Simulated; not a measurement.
**BN: field gradients as cell or settings change**

More tests of how the quadrupolar parameters of BN respond to changes of cell, atoms or settings. The cell is a COD entry. Its positions were relaxed in an earlier run. Planned: z stretched by +2 %, ions relaxed; z stretched by +3 %, ions relaxed; functional LDA at the relaxed positions; functional PBEsol at the relaxed positions.

Program: an electronic-structure code. Level of theory: DFT, PBE, plane-wave PAW, default files, scalar-relativistic, frozen cores, as far as a step names no other. These are calculated values, not measurements.

**What is known from experiment.**

Q: Is the gap direct or indirect, and at what energy does it appear?

A: In bulk crystals it is indirect. Photoluminescence at 8 K from crystals grown at high pressure and temperature shows phonon-assisted lines at 5.76, 5.79, 5.86 and 5.89 eV, which the authors take as proof of an indirect gap [3]. Reflectance of a bulk crystal at 10 K has a maximum at 6.1 eV, assigned to direct excitons [6]. A film laid down on sapphire by pulsed laser deposition absorbs most strongly near 214 nm at room temperature, and a Tauc plot was read as a direct gap of about 5.95 eV [8]. That reading is doubtful as a band gap, since the Tauc construction assumes band-to-band absorption without excitonic effects and the edge here is strongly excitonic. An exciton lies below the quasiparticle gap of its own kind, direct or indirect, by its binding energy, some tenths of an eV, and the phonon-assisted lines lie lower still by the energy of the emitted phonon.

Q: How wide are the valence bands?

A: Angle-resolved photoemission at 25 K, on a bulk-like flake exfoliated onto Nb-doped TiO₂, gives 6.8 eV for the π band and 19.4 eV for the π and σ bands together [5].

Q: What are the zone-centre phonon frequencies?

A: The high-frequency in-plane E₂g Raman mode lies at 1366.6 ± 0.2 cm⁻¹ as a mean over six bulk crystals [1], and at 1365.46 ± 0.04 cm⁻¹ in a floating-zone crystal of natural isotopic composition at 295 K [2]. The difference of 1.1 cm⁻¹ exceeds both stated errors and may come from spectrometer calibration. The interlayer shear mode of the same floating-zone crystal is at 51.78 ± 0.09 cm⁻¹ [2]. The infrared-active in-plane E₁u TO mode, fitted to room-temperature reflectance of three epitaxial films on sapphire between 8 and 60 nm thick, falls between 1367.15 and 1368.66 cm⁻¹ [7]; strain may contribute to this spread.

Q: How strongly do the layers bind?

A: Force microscopy on small mesas in ambient air at room temperature gives a cohesion energy of 0.326 ± 0.026 J/m² when the layers are pulled apart and 0.372 ± 0.015 J/m² when they are sheared [4]. The authors suggest that a little friction raises the shear result [4]. The first value is therefore the better one to set beside a calculated interlayer binding energy.

Q: What does pressure do?

A: Earlier work quoted in [3] found that the absorption edge moves down by 36 ± 1 meV/GPa up to 2.3 GPa. Other earlier measurements, also quoted there, show the high- and low-frequency E₂g modes rising by about 4 and 5 cm⁻¹/GPa between 0 and 11 GPa, and place the change to wurtzite BN near 13 GPa [3]. That pressure probably marks a kinetic onset on compression, so it is not a test of the enthalpy crossing between the two phases.

Sources

[1] "Raman Signature and Phonon Dispersion of Atomically Thin Boron Nitride" (2020, arXiv:2008.01656)
[2] "Growth of hexagonal BN crystals by traveling-solvent floating zone" (2024, arXiv:2412.17195)
[3] "Spontaneous emission of color centers at 4eV in hexagonal boron nitride under hydrostatic pressure" (2019, arXiv:1905.07985)
[4] "Direct measurements of interfacial adhesion in 2D materials and van der Waals heterostructures in ambient air" (2020, doi:10.1038/s41467-020-19411-7)
[5] "Electronic Structure of Exfoliated and Epitaxial Hexagonal Boron Nitride" (2018, arXiv:1807.11252)
[6] "Direct band-gap crossover in epitaxial monolayer boron nitride" (2019, doi:10.1038/s41467-019-10610-5)
[7] "Temperature induced giant shift of phonon energy in epitaxial boron nitride layers" (2022, arXiv:2204.12905)
[8] "Unidirectional domain growth of hexagonal boron nitride thin films" (2022, arXiv:2208.09469)

The runs below aren't set against these values.

## Step 1: The system as given

Symmetry: P6_3/mmc, No. 194, hexagonal system. The conventional cell has a = 2.540 Å, b = 2.540 Å, c = 6.598 Å, α = 90.00°, β = 90.00°, γ = 120.00°. Around B (site symmetry -6m2) lie 3 N at 1.47 Å. N (site symmetry -6m2) has 3 B at 1.47 Å as nearest neighbours.

Coordinates:

```
CELL_PARAMETERS angstrom
2.54000 0.00000 0.00000
-1.27000 2.19970 0.00000
0.00000 0.00000 6.59800
ATOMIC_POSITIONS crystal
B 0.33333 0.66667 0.25000
B 0.66667 0.33333 0.75000
N 0.33333 0.66667 0.75000
N 0.66667 0.33333 0.25000
```

The earlier run gave: gap on the mesh 4.21 eV, largest force 0.000 eV/Å, pressure -6.4 GPa.

Like atoms gathered into sites:

```tsv
site	atoms	first shell	V_zz (10²¹ V/m²)	η	C_Q (MHz)
B	1, 2	3 N at 1.47 Å	2.84	0.00	2.79 (¹¹B)
N	3, 4	3 B at 1.47 Å	-0.87	0.00	-0.431 (¹⁴N)
```

C_Q = eQV_zz/h, which is 24.18 MHz for Q = 1 b and V_zz = 10²¹ V/m²; η = (V_xx − V_yy)/V_zz. Q values from Pyykkö, Mol. Phys. 116, 1328 (2018).

## Step 2: Z stretched by +2 %, ions relaxed

Input file input.yaml:

```yaml
crystal:
  lattice:
    - [2.54, 0.0, 0.0]
    - [-1.27, 2.1997045256, 0.0]
    - [0.0, 0.0, 6.72996]
  atoms:
    - { symbol: B, position: [0.3333333333, 0.6666666667, 0.25] }
    - { symbol: B, position: [0.6666666667, 0.3333333333, 0.75] }
    - { symbol: "N", position: [0.3333333333, 0.6666666667, 0.75] }
    - { symbol: "N", position: [0.6666666667, 0.3333333333, 0.25] }
kpoints:
  mp_grid: { grid: [13, 13, 5] }
scf:
  occupations: { method: fermi_dirac, width: 0.02 }
hamiltonian:
  xc: pbe
  pseudopotentials: { kind: paw, frozen_core: stored }
output:
  forces: true
  stress: true
  populations: true
  efg: { quadrupole_moments_barn: { B: 0.04059, "N": 0.02044 } }
  write_density: true
  write_potential: true
  elf: true
  volumetric_format: npy
relax:
  f_tol: 0.02
  max_steps: 60
```

Command:

```
dft run input.yaml --threads 1 --pin off --max-ram 3072MiB --backend cpu --events-out ev --progress --plain --runs-dir out
```

Standard output, cut to the lines that bear on the results:

```text
Warning: output.stress: scf.convergence.dr2_threshold = 1e-7 eV (the SCF's general default) is looser than the 4e-10 eV advised for a printed stress (1e-10 eV for each atom of the cell: 4). What an SCF threshold leaves in a stress goes as its square root, and in the free energy as the [...]
Warning: RAYON_NUM_THREADS=1 ignored (pool sized by the plan → 1); use --threads N
[...]
Pseudopotentials: kind: paw
Pseudopotential: B, paw, valence charge 3, recommended cutoff 420 eV (normal), B.paw
Pseudopotential: N, paw, valence charge 5, recommended cutoff 420 eV (normal), N.paw
Functional definition: PBE
[...]
Crystal: 4 atoms, lattice volume = 37.602 Å³
Basis set: ecut = 420 eV, 737 PW (Γ), exchange–correlation on 36×36×90 points (8 copies of the dense FFT grid, shifted against one another)
Bands: 12, of which v1, the nominal top of the filled ones, is band 8 counted from 1 (7 counted from 0)
Symmetry: 24 space group operations
Space group: P63/mmc (ITA 194), of the structure as read, at distance tolerance 3.4e-5 Å
k-points: 63 of 845
[...]
SCF iter   1: F=—  HF=-1084.788518 eV  |F-HF|=—  |Δ(HF+E_count)|=         —  Δρ=1.84e-3  dr2=4.16e-4  ethr=1.77e-3  ⟨swp⟩=6.4  Hψ=4717  notcnv=0
[...]
SCF iter   6: F=-1084.789822 eV  HF=-1084.789822 eV  |F-HF|=5.74e-10  |Δ(HF+E_count)|=   1.57e-9  Δρ=2.00e-6  dr2=1.13e-9  ethr=1.29e-10  ⟨swp⟩=5.3  Hψ=4143  notcnv=0
[...]
relax step   1: F+E_penalty+E_count = -1084.78982194 eV  Δ(F+E_penalty+E_count) = +0.000e0 eV  max|allowed force component| = 1.284e-16 eV/Å  Δτ_max = 0.0000 Å  (6 SCF iters, accepted)
NSCF: frozen V_eff on 63 k-points
[...]
      -10.962260      -0.000000       0.000000
       -0.000000     -10.962260       0.000000
        0.000000       0.000000       2.422136
  P = ⅓ Tr σ = -6.5008 GPa (-65.008 kbar)
--- PAW observables at the nuclei: V_zz in 10²¹ V/m², potentials from the cell's mean, atoms counted from 1 ---
  atom   1  B  V_zz =    +2.839808   η = 0.0000   by run symmetry: allowed   C_q = +2.7872 MHz
            electrostatic potential = -321.534722 V   contact ρ = none
  atom   2  B  V_zz =    +2.839808   η = 0.0000   by run symmetry: allowed   C_q = +2.7872 MHz
            electrostatic potential = -321.534722 V   contact ρ = none
  atom   3  N  V_zz =    -0.842691   η = 0.0000   by run symmetry: allowed   C_q = -0.4165 MHz
            electrostatic potential = -511.547698 V   contact ρ = none
  atom   4  N  V_zz =    -0.842691   η = 0.0000   by run symmetry: allowed   C_q = -0.4165 MHz
            electrostatic potential = -511.547698 V   contact ρ = none
--- Band table (eV; the first three rows and the last of 63) ---
  k-point 0: bands = ["-13.1748", "-12.9055", "-1.5913", "0.4271", "2.9807", "2.9807", "3.0155", "3.0155", "9.5303", "14.3683", "15.5818", "15.5818"]
[...]
--- Relaxed structure (1 steps of the walk, 1 accepted, 0 SCFs on fresh bases) ---
  F+E_penalty+E_count = -1084.78982194 eV   max|allowed force component| = 1.284e-16 eV/Å
  atoms:
    - { symbol: B, position: [0.33333333333333337, 0.6666666666666667, 0.25] }
    - { symbol: B, position: [0.6666666666666667, 0.33333333333333337, 0.7500000000000001] }
    - { symbol: N, position: [0.33333333333333337, 0.6666666666666667, 0.7500000000000001] }
    - { symbol: N, position: [0.6666666666666667, 0.33333333333333337, 0.25] }
--- Löwdin populations: 4 sites ---
  site symbol       q [e]
     0      B      2.6019
     1      B      2.6019
     2      N      5.3409
     3      N      5.3409
  spilling = 0.007154 (of n_electrons = 16.000000)
```

Run time: 8.1 s. Hardware: 1 thread of Intel Xeon at 2.50GHz (Skylake/Cascade Lake), shared host; peak memory 0.35 GiB.

No atom moved: the forces were under the tolerance from the start.

State: gap on the mesh 4.24 eV, largest force 0.000 eV/Å, pressure -6.5 GPa.

The printed gradients, by site:

| site | atoms | first shell | V_zz (10²¹ V/m²) | η | C_Q (MHz) |
| --- | --- | --- | --- | --- | --- |
| B | 1, 2 | 3 N at 1.47 Å | 2.84 | 0.00 | 2.79 (¹¹B) |
| N | 3, 4 | 3 B at 1.47 Å | -0.84 | 0.00 | -0.416 (¹⁴N) |

Direction of the V_zz axis (Cartesian unit vector):

```csv
site,atom,x,y,z
B,1,0.00,0.00,1.00
N,3,0.00,0.00,1.00
```

Density in a lattice plane of the grid's cell (edges 2.54 and 6.73 Å, at 0.333 of the third edge), which holds B and N.

Ten even steps from '0' (0.03 e/Å³) to '9' (3.62 e/Å³):
```
0000000000
0000000000
0000000000
1121111111
2222221012
1121111111
0000000000
0000000000
0000000000
0000000000
0000000000
0000000000
0000122321
1111358863
2112479985
1111358863
0000122321
0000000000
0000000000
0000000000
```
Columns run along the first of these edges and rows up along the second, over one cell in 10 and 20 even steps from the bottom left corner. Atoms in the plane (fractional): B at (0.67, 0.75), N at (0.67, 0.25).

ELF in the same plane.

Ten even steps from '0' (0.01) to '9' (0.82):
```
0111000000
3444332233
7666653246
8878851037
9889850028
8878851037
7666653246
3444332233
0111000000
0000000000
0000123321
3213578876
7436899998
8547996589
9548972169
8547996589
7436899998
3213578876
0000123321
0000000000
```
Columns run along the first of these edges and rows up along the second, over one cell in 10 and 20 even steps from the bottom left corner. Atoms in the plane (fractional): B at (0.67, 0.75), N at (0.67, 0.25).

Both are smooth fields of the valence electrons: close to the nuclei they are not physical.

The highest ELF values outside the cores: 0.92 on the N–B line, 0.7 Å from N.

## Step 3: Z stretched by +3 %, ions relaxed

Changes to input.yaml since step 2:

```diff
@@ -4,3 +4,3 @@
     - [-1.27, 2.1997045256, 0.0]
-    - [0.0, 0.0, 6.72996]
+    - [0.0, 0.0, 6.79594]
   atoms:
@@ -22,6 +22,2 @@
   efg: { quadrupole_moments_barn: { B: 0.04059, "N": 0.02044 } }
-  write_density: true
-  write_potential: true
-  elf: true
-  volumetric_format: npy
 relax:
```

Command:

```
dft run input.yaml --threads 1 --pin off --max-ram 3072MiB --backend cpu --events-out ev --progress --plain --runs-dir out
```

Standard output:

```text
Warning: output.stress: scf.convergence.dr2_threshold = 1e-7 eV (the SCF's general default) is looser than the 4e-10 eV advised for a printed stress (1e-10 eV for each atom of the cell: 4). What an SCF threshold leaves in a stress goes as its square root, and in the free energy as the threshold itself, and one threshold admits the most on a small cell: of the crystals measured, under no hybrid functional and no lock of the moments, on runs that ended without the residual-converged pass, on stresses that held no estimate of that error, the worst erred by over 100 MPa in a component at 1e-7 eV an atom and by under 5 at 1e-10. Every solve of this run answers to scf.convergence.dr2_threshold, and the tensor of one is reported: a single SCF on the reported geometry and on this run's grids (its basis.xc_grid and basis.ecutrho_ratio typed), with scf.convergence.dr2_threshold at 4e-10 eV or tighter, prints it and tightens no other solve. Else set scf.convergence.dr2_threshold to 4e-10 eV or tighter. The threshold is an SCF's pass mark: one that does not reach it within its budget of iterations ends unconverged, or closes short of it on a stop that the run arms, and scf.convergence.dr2_threshold's page says what that costs each kind of run
Warning: RAYON_NUM_THREADS=1 ignored (pool sized by the plan → 1); use --threads N
Engine: dft, x86_64-unknown-linux-gnu
[... 4 set-up lines as earlier in the session ...]
  parameter kappa = 0.804
  parameter beta = 0.06672455060314922
  exchange = pbe_x(kappa = kappa, mu = beta*pi^2/3)
  correlation = pbe_c(beta = beta)
Crystal: 4 atoms, lattice volume = 37.971 Å³
Basis set: ecut = 420 eV, 749 PW (Γ), exchange–correlation on 36×36×96 points (8 copies of the dense FFT grid, shifted against one another)
Bands: 12, of which v1, the nominal top of the filled ones, is band 8 counted from 1 (7 counted from 0)
[... 2 set-up lines as earlier in the session ...]
k-points: 63 of 845
Non-local potential: B, projectors of the file, l = 0: 2, l = 1: 2, l = 2: 1
Non-local potential: N, projectors of the file, l = 0: 2, l = 1: 2, l = 2: 1
PAW form: soft (Blöchl's): semilocal exchange-correlation on the pseudo side does not see the compensation charge
PAW one-centre angular grid: B, 110 points (default); XC on 64 Gauss nodes
PAW one-centre angular grid: N, 110 points (default); XC on 64 Gauss nodes
Initial density: superposition of atomic densities (neutral atoms: chi_scale 0, normalization atom), corrected by the library's trained network
Initial wavefunctions: pseudopotential atomic-orbital guess
Functional: x = pbe(κ = 0.804, μ = 0.2195149727645171), c = pbe(β = 0.06672455060314922)
SCF iter   1: F=—  HF=-1084.793786 eV  |F-HF|=—  |Δ(HF+E_count)|=         —  Δρ=1.91e-3  dr2=4.70e-4  ethr=1.77e-3  ⟨swp⟩=6.3  Hψ=4719  notcnv=0
preconditioner: auto → none  [insulator: Δε(μ)=4.242 eV  Ē_g=15.449 eV  σ=0.020 eV  W_gap=1.00  n_scr=4 (ndim 8)  ℏωp=24.1 eV  f_vac=0.030  D(μ)=0.00/eV (n_scr^D=0)  ε∞_Penn≈3.4]
SCF iter   2: F=—  HF=-1084.794729 eV  |F-HF|=—  |Δ(HF+E_count)|=   9.42e-4  Δρ=8.74e-4  dr2=8.07e-5  ethr=2.94e-6  ⟨swp⟩=2.3  Hψ=1968  notcnv=0
SCF iter   3: F=—  HF=-1084.794982 eV  |F-HF|=—  |Δ(HF+E_count)|=   2.53e-4  Δρ=4.46e-4  dr2=1.56e-5  ethr=5.04e-7  ⟨swp⟩=2.0  Hψ=1153  notcnv=0
SCF iter   4: F=—  HF=-1084.795086 eV  |F-HF|=—  |Δ(HF+E_count)|=   1.04e-4  Δρ=2.85e-5  dr2=1.12e-7  ethr=9.78e-8  ⟨swp⟩=2.0  Hψ=1308  notcnv=0
iter 5 did not close the SCF: its close was put off for the readings that it lacked (scf_convergence_deferred on its scf_iter line)
SCF iter   5: F=-1084.795086 eV  HF=-1084.795086 eV  |F-HF|=1.35e-8  |Δ(HF+E_count)|=   3.27e-7  Δρ=8.81e-6  dr2=2.35e-8  ethr=6.98e-10  ⟨swp⟩=2.0  Hψ=1260  notcnv=0
SCF iter   6: F=-1084.795086 eV  HF=-1084.795086 eV  |F-HF|=7.12e-10  |Δ(HF+E_count)|=   2.08e-9  Δρ=2.07e-6  dr2=1.28e-9  ethr=1.47e-10  ⟨swp⟩=1.8  Hψ=2545  notcnv=0
SCF 1 converged in 6 iterations: F = -1084.795086 eV  dr2 = 1.28e-9
relax step   1: F+E_penalty+E_count = -1084.79508646 eV  Δ(F+E_penalty+E_count) = +0.000e0 eV  max|allowed force component| = 8.697e-16 eV/Å  Δτ_max = 0.0000 Å  (6 SCF iters, accepted)
NSCF: frozen V_eff on 63 k-points
the band table was solved once a step of the walk had ended and its energy, with any forces and stress, was formed, with the checks that follow a solve (4774 applications of the Hamiltonian). They found nothing against the state; the energy, forces and stress were not computed again (output.eigenvalues in the input reference)
SCF converged after 6 iterations
Free energy (F): -1084.795086 eV
Harris-Foulkes:  -1084.795086 eV  (|F-HF|=7.12e-10)
Internal energy: -1084.795086 eV  (E = F + TS)
E sigma→0 (E₀):  -1084.795086 eV
Fermi energy:    6.430436 eV
--- Per-component energies (eV) ---
  E_band       = -44.098072
  E_kinetic    = 362.562613
  E_local      = -707.458699  (includes V_loc(G=0)·N_el)
  E_nonlocal   = 114.759216
  E_hartree    = 229.301018
  E_xc         = -183.359839
  E_vxc        = -227.422739  (∫ρ·V_xc dr)
  E_paw        = -413.143178  (= ΣΔE_a)
  E_vpaw       = -45.140023  (= ΣTr[D̂ρ^β])
  E_aug_tail   = 0.000202  (compensation charges beyond the density's cutoff)
  E_ewald      = -487.456420
  E_smearing   = -0.000000  (= −TS)
  E_closure    = -0.000000  (closes the sum)
  Σ components = -1084.795086   (vs F -1084.795086, Δ=0.00e0)
--- Forces (eV/Å), atoms counted from 1 ---
  atom   1  B     -0.00000000    -0.00000000    -0.00000000
  atom   2  B     -0.00000000     0.00000000     0.00000000
  atom   3  N      0.00000000    -0.00000000    -0.00000000
  atom   4  N      0.00000000     0.00000000     0.00000000
  max |Σ_I F_I| component: 2.87e-16 eV/Å
--- Stress (GPa, compression-positive) ---
      -10.866929      -0.000000       0.000000
        0.000000     -10.866929      -0.000000
        0.000000      -0.000000       2.161260
  P = ⅓ Tr σ = -6.5242 GPa (-65.242 kbar)
--- PAW observables at the nuclei: V_zz in 10²¹ V/m², potentials from the cell's mean, atoms counted from 1 ---
  atom   1  B  V_zz =    +2.837695   η = 0.0000   by run symmetry: allowed   C_q = +2.7851 MHz
            electrostatic potential = -321.433946 V   contact ρ = none
  atom   2  B  V_zz =    +2.837695   η = 0.0000   by run symmetry: allowed   C_q = +2.7851 MHz
            electrostatic potential = -321.433946 V   contact ρ = none
  atom   3  N  V_zz =    -0.830554   η = 0.0000   by run symmetry: allowed   C_q = -0.4105 MHz
            electrostatic potential = -511.443318 V   contact ρ = none
  atom   4  N  V_zz =    -0.830554   η = 0.0000   by run symmetry: allowed   C_q = -0.4105 MHz
            electrostatic potential = -511.443318 V   contact ρ = none
--- Band table (eV; the first three rows and the last of 63) ---
  k-point 0: bands = ["-13.2645", "-13.0148", "-1.6496", "0.2732", "2.8823", "2.8823", "2.9137", "2.9137", "9.3781", "14.1655", "15.4870", "15.4870"]
  k-point 1: bands = ["-13.2418", "-13.0399", "-1.4975", "0.0445", "2.8847", "2.8847", "2.9106", "2.9106", "9.7994", "13.5473", "15.4967", "15.4967"]
  k-point 2: bands = ["-13.1813", "-13.1042", "-1.0756", "-0.4949", "2.8931", "2.8931", "2.9026", "2.9026", "10.8868", "12.2720", "15.5225", "15.5225"]
  k-point 62: bands = ["-9.6989", "-9.6885", "-3.5127", "-3.4818", "-2.6011", "-2.5933", "4.0865", "4.2130", "8.8590", "8.9400", "15.8706", "16.5959"]
--- Relaxed structure (1 steps of the walk, 1 accepted, 0 SCFs on fresh bases) ---
  F+E_penalty+E_count = -1084.79508646 eV   max|allowed force component| = 8.697e-16 eV/Å
  atoms:
    - { symbol: B, position: [0.3333333333333333, 0.6666666666666666, 0.25] }
    - { symbol: B, position: [0.6666666666666666, 0.3333333333333333, 0.7499999999999999] }
    - { symbol: N, position: [0.3333333333333333, 0.6666666666666666, 0.7499999999999999] }
    - { symbol: N, position: [0.6666666666666666, 0.3333333333333333, 0.25] }
--- Löwdin populations: 4 sites ---
  site symbol       q [e]
     0      B      2.6012
     1      B      2.6012
     2      N      5.3411
     3      N      5.3411
  spilling = 0.007207 (of n_electrons = 16.000000)
```

Wall time 9.4 s (1 thread of Intel Xeon at 2.50GHz (Skylake/Cascade Lake), shared host); peak memory 0.35 GiB.

No atom moved: the forces were under the tolerance from the start.

At the end: gap on the mesh 4.26 eV, largest force 0.000 eV/Å, pressure -6.5 GPa.

Beside the values of step 2 (V_zz in 10²¹ V/m²):

```csv
site,atoms,"V_zz, step 2","V_zz, step 3","η, step 2","η, step 3"
B,"1, 2",2.84,2.84,0.00,0.00
N,"3, 4",-0.84,-0.83,0.00,0.00
```

The sizes of the gradients above 0.15 moved by 1.4 % at N (-0.843 to -0.831). With rigid cores the core electrons don't respond to the crystal's field.

[end of part 1 of 2]
